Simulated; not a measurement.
# Gd: single point from a Python script

What energy and properties does Gd have at the given structure? A script is to give a single point; the system is Gd.

Computed with an electronic-structure code, driven from Python. Level of theory: DFT PBEsol, plane waves, PAW.

## (1) The system

It takes space group Fm-3m (No. 225, cubic). The conventional cell has a = 5.172 Å, b = 5.172 Å, c = 5.172 Å, α = 90.00°, β = 90.00°, γ = 90.00°. Gd (site symmetry m-3m) has 12 Gd at 3.66 Å as nearest neighbours.

No structure file is read: the coordinates are typed or built in the script.

## (2) The code

Contents of gd.py:

```python
"""SCF run for Gd, distorted."""

import json

import dft
import numpy as np


def main() -> None:
    crystal = (
        dft.Lattice.from_parameters(3.656902, 3.656902, 3.656902, alpha=60.0, beta=60.0, gamma=60.0)
        .atom("Gd", [0.0, 0.0, 0.0])
        .moments(Gd=7)
    )

    # functional, basis and sampling
    job = (
        crystal.calculation()
        .kpoints(spacing=0.48)
        .basis(450)
        .functional("pbesol")
        .occupations("fermi_dirac", width=150 * dft.meV)
        .spin("collinear")
        .potential()
        .band_table()
    )
    history = []
    done = job.session().plan().execute(on_event=lambda event: history.append(event["data"]["dr2_ev"]) if event["event"] == "scf_iter" else None)
    report = done.report
    print("density residual by iteration (eV):", " ".join(f"{value:.1e}" for value in history[:40]))

    energy = report["free_energy_ev"]
    print("Gd: {:.6f} eV = {:.6f} Ry = {:.6f} Ha".format(energy, energy / 13.605693, energy / 27.211386))
    print("Fermi level {:.4f} eV, {} k-points, {} symmetry operations".format(report["fermi_energy_ev"], report["n_kpoints"], report["n_symmetry_ops"]))

    print(f"net moment {report['magnetization_mub']:.3f} muB, absolute {report['absolute_magnetization_mub']:.3f} muB")
    for index, (site, m) in enumerate(zip(done.lattice.sites, report["site_moments_mub"])):
        print(f"  {index:2d} {site.symbol:2s} {m:7.3f}")

    v = done.potential()
    line = v.v_es_ev.mean(axis=(0, 1))
    print("planar mean of the electrostatic potential along the third grid axis (eV):")
    print(np.round(line[:: max(len(line) // 12, 1)], 3))

    keep = ["free_energy_ev", "energy_sigma0_ev", "fermi_energy_ev", "n_iterations", "converged", "magnetization_mub", "n_kpoints"]
    with open("gd.json", "w") as handle:
        json.dump({key: report[key] for key in keep}, handle, indent=1)

    fermi = report["fermi_energy_ev"]
    print("levels less the Fermi level (eV) at the first k-points")
    for k, levels in list(zip(report["kpoints_frac"], report["eigenvalues_ev"]))[:6]:
        print("k = ({:.3f}, {:.3f}, {:.3f})".format(*k))
        print("   ", " ".join(f"{e - fermi:.3f}" for e in levels))


if __name__ == "__main__":
    main()
```

## (3) Launch

Launch:

```console
> python gd.py
```

What it wrote:

```text
density residual by iteration (eV): 1.1e-01 9.6e-02 1.3e-02 2.1e-03 2.7e-04 1.4e-05 1.3e-06 9.5e-08 8.9e-09
Gd: -9227.979500 eV = -678.243989 Ry = -339.121995 Ha
Fermi level 11.4929 eV, 10 k-points, 48 symmetry operations
net moment 7.577 muB, absolute 7.577 muB
   0 Gd   7.306
planar mean of the electrostatic potential along the third grid axis (eV):
[-0.951 -0.17   1.998  5.198  8.691 11.194 12.328 12.539 11.896 10.131
  6.985  3.498  0.76  -0.752]
levels less the Fermi level (eV) at the first k-points
k = (0.000, 0.000, 0.000)
    -45.080 -22.221 -22.221 -22.221 -4.997 -4.521 -4.451 -4.451 -4.451 -4.354 -4.354 -4.354 1.329 1.329 1.329 3.501 3.501
k = (0.000, 0.000, 0.200)
    -45.062 -22.443 -22.249 -22.249 -4.498 -4.457 -4.431 -4.431 -4.392 -4.392 -4.352 -4.046 0.592 1.642 1.642 3.323 3.323
k = (0.000, 0.000, 0.400)
    -45.033 -22.783 -22.296 -22.296 -4.499 -4.458 -4.458 -4.410 -4.379 -4.379 -4.350 -2.578 0.479 1.289 1.289 4.665 4.665
k = (0.000, 0.200, 0.200)
    -45.056 -22.436 -22.299 -22.299 -4.483 -4.450 -4.429 -4.429 -4.393 -4.388 -4.388 -3.728 0.143 1.945 2.179 2.179 3.999
k = (0.000, 0.200, 0.400)
    -45.031 -22.681 -22.378 -22.351 -4.467 -4.449 -4.444 -4.421 -4.399 -4.391 -4.385 -2.221 -0.368 0.758 2.339 4.099 4.979
k = (0.000, 0.200, -0.400)
    -45.021 -22.758 -22.460 -22.335 -4.478 -4.470 -4.456 -4.402 -4.390 -4.380 -4.370 -1.561 -0.150 0.638 1.983 4.530 5.744
```

It took 1.9 s on 1 thread of Arm Neoverse V2, shared host; peak memory 0.38 GiB.

It wrote gd.json:

```json
{
 "free_energy_ev": -9227.979499735711,
 "energy_sigma0_ev": -9227.882667426942,
 "fermi_energy_ev": 11.49288034616594,
 "n_iterations": 9,
 "converged": true,
 "magnetization_mub": 7.57668371769836,
 "n_kpoints": 10
}
```

## (4) What the engine kept of the run

The report of the run holds:

```csv
item,value
SCF cycles in all,9
k-points solved,10
plane waves,749
bands,17
valence electrons,18
free energy (eV),-9227.97950
Fermi level (eV),11.493
```

## (5) The command-line twin

The engine's input of that run, saved to a file, gives the whole log.

Contents of input.yaml:

```yaml
crystal:
  lattice: { a: 3.656902, b: 3.656902, c: 3.656902, alpha: 60.0, beta: 60.0, gamma: 60.0 }
  atoms:
    - { symbol: Gd, position: [0.0, 0.0, 0.0] }
basis:
  ecutwfc: 450.0
kpoints:
  mp_grid: { kspacing: 0.48 }
hamiltonian:
  xc: pbesol
magnetization:
  spin_polarized: true
  per_species: { Gd: 7.0 }
scf:
  occupations: { method: fermi_dirac, width: 0.15 }
output:
  write_potential: true
  eigenvalues: true
```

Launch:

```console
> dft run input.yaml --threads 1 --pin off --max-ram 3072MiB --backend cpu --events-out ev --progress --plain --runs-dir out
```

What it wrote, cut to the lines that bear on the results:

```text
Warning: RAYON_NUM_THREADS=1 ignored (pool sized by the plan → 1); use --threads N
[...]
Pseudopotentials: kind: paw
Pseudopotential: Gd, paw, valence charge 18, recommended cutoff 420 eV (normal), Gd.paw
Functional definition: PBEsol
[...]
Crystal: 1 atoms, lattice volume = 34.580 Å³
Basis set: ecut = 450 eV, 749 PW (Γ)
Bands: 17, of which v1, the nominal top of the filled ones, is band 9 counted from 1 (8 counted from 0)
Symmetry: 48 space group operations
Space group: Fm-3m (ITA 225), of the structure as read, at distance tolerance 3.3e-5 Å
Magnetic group: BNS 225.116 (UNI 1618), of the structure as read, at distance tolerance 3.3e-5 Å
k-points: 10 of 125
[...]
Starting moments: Σ|m| = 7 μB on 1 of 1 site
[...]
spin=Collinear: Kerker preconditioning applied to the charge; magnetization (m = ρ↑ − ρ↓) channel mixes plain (no charge-response kernel on spin).
[...]
SCF iter   9: F=-9227.979500 eV  HF=-9227.979500 eV  |F-HF|=1.32e-8  |Δ(HF+E_count)|=   3.16e-7  Δρ=8.71e-6 (↑6.01e-6 ↓8.71e-6)  dr2=8.91e-9  dr2_m=1.46e-8  M=7.577 μB ∫|m|=7.577 μB  ethr=5.30e-10  ⟨swp⟩=1.8  Hψ=1232  notcnv=0
[...]
SCF converged after 9 iterations
Magnetization: 7.5767 μB (12.7883 up, 5.2117 down)
Absolute magnetization: 7.5767 μB (∫|ρ↑−ρ↓|, with the PAW one-centre terms)
Spin contamination: 0.0161 ħ² per cell (⟨S²⟩ above its minimum at these occupations)
Per-site moments (μB) at R_I (Å): [(7.305836563671745, 1.508472075)]
Free energy (F): -9227.979500 eV
[...]
E sigma→0 (E₀):  -9227.882667 eV
Entropy (-TS):   -0.193665 eV (-193.665 meV/atom)
Fermi energy:    11.492880 eV
[...]
--- Band table (eV; the first three rows and the last of 20) ---
  k-point 0 ↑: bands = ["-33.5874", "-10.7277", "-10.7277", "-10.7277", "6.4959", "6.9716", "7.0416", "7.0416", "7.0416", "7.1391", "7.1391", "7.1391", "12.8214", "12.8214", "12.8214", "14.9941", "14.9941"]
[...]
```

Wall time 1.6 s (1 thread of Arm Neoverse V2, shared host); peak memory 0.3 GiB.

Script and command line differ by 0.000 meV in the energy.

## (6) What came out

| quantity | value |
| --- | --- |
| free energy | -9227.9795 eV |
| gap on the mesh | none |
| moment, net / absolute | 7.58 / 7.58 μB per cell |

**Reading.** The mesh shows no gap. Notes:
- A total without «per atom» is that of the cell as typed.
- Open f shells: without a Hubbard U, without spin-orbit coupling; the state reached hangs on the start and needn't be the lowest.
- The computed bands are complete only to about 3.3 eV above the Fermi level.
- The levels shown are those of the first spin channel.
- The mesh is modest for a metal, so energies can be off by several to tens of meV an atom and pressures by half a GPa or more; differences at equal mesh fare better.
- Only differences from the Fermi energy are physical; the zero of the scale is a convention.
- The cell is a database structure, distorted on purpose.
- Gaps and levels are Kohn-Sham values on a finite set of k-points, without spin-orbit coupling. 
